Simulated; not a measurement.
This was printed by a script on the program through its Python package, for a convergence test of the k-point mesh of Ra, space group Im-3m. What did the script look like? Level of theory (first run): LDA, PAW, cutoff 626 eV, 2×2×2 k-points, cold smearing of 0.1 eV. The script varies mesh: (2, 2, 2), (3, 3, 3), (4, 4, 4), (5, 5, 5), (6, 6, 6), (8, 8, 8).

The script reads `ra.xyz`:
```text
1
Lattice="-2.574 2.574 2.574 2.574 -2.574 2.574 2.574 2.574 -2.574" Properties=species:S:1:pos:R:3 pbc="T T T"
Ra    0.00000000    0.00000000    0.00000000
```

Running `python kconv_ra.py` prints:
```text
     mesh  F/atom (eV)  iterations  gap by band count (eV)  k-points
(2, 2, 2) -15008.24634           7                 0.00000         3
(3, 3, 3) -15007.40415           6                 0.13412         4
(4, 4, 4) -15007.53088           6                -1.21435         8
(5, 5, 5) -15007.51395           7                -0.41582        10
(6, 6, 6) -15007.49747           6                -0.51586        16
(8, 8, 8) -15007.51744           6                -1.21544        29
(2, 2, 2): -728.90 meV/atom
(3, 3, 3): +113.29 meV/atom
(4, 4, 4): -13.44 meV/atom
(5, 5, 5): +3.49 meV/atom  (within 5 meV)
(6, 6, 6): +19.97 meV/atom
```

One script that gives this output:

`kconv_ra.py`
```python
'''k-point test for Ra.'''

import dft
import pandas as pd

structure = dft.Crystal.from_extxyz('ra.xyz')

calculation = (
    structure.calculation()
    .functional('lda')
    .scf(tolerance=1e-08)
    .occupations('cold', width=0.1)
    .basis(23 * dft.Ha)
    .band_table()
)

rows = []
for value in [(2, 2, 2), (3, 3, 3), (4, 4, 4), (5, 5, 5), (6, 6, 6), (8, 8, 8)]:
    rep = calculation.kpoints(*value).run(threads=1).report
    rows.append((value, rep['free_energy_ev'] / len(rep['lattice']['sites']), rep['n_iterations'], rep['gap_by_band_count_ev'], rep['n_kpoints']))

table = pd.DataFrame(rows, columns=['mesh', 'F/atom (eV)', 'iterations', 'gap by band count (eV)', 'k-points'])
print(table.round(5).to_string(index=False))

# differences from the last row
for row in rows[:-1]:
    shift = 1000 * (row[1] - rows[-1][1])
    print(f'{row[0]}: {shift:+.2f} meV/atom' + ('  (within 5 meV)' if abs(shift) < 5 else ''))
```

What to keep in mind:
- A gap by band count of zero or less means overlapping bands, a metal.
- A row within the bound is followed by one outside it, so the series isn't shown to be converged.
- Gaps and levels are Kohn-Sham values on a finite set of k-points, without spin-orbit coupling.
- Shifts are counted from the finest mesh, which is itself no proven limit.

(Lines on the test bed's own set-up are left out of the output.)

Time and hardware: 7 timed runs behind this took 1.4 to 16 s of wall time each (median 1.9 s), on one thread (processor not recorded). The program was a development build.
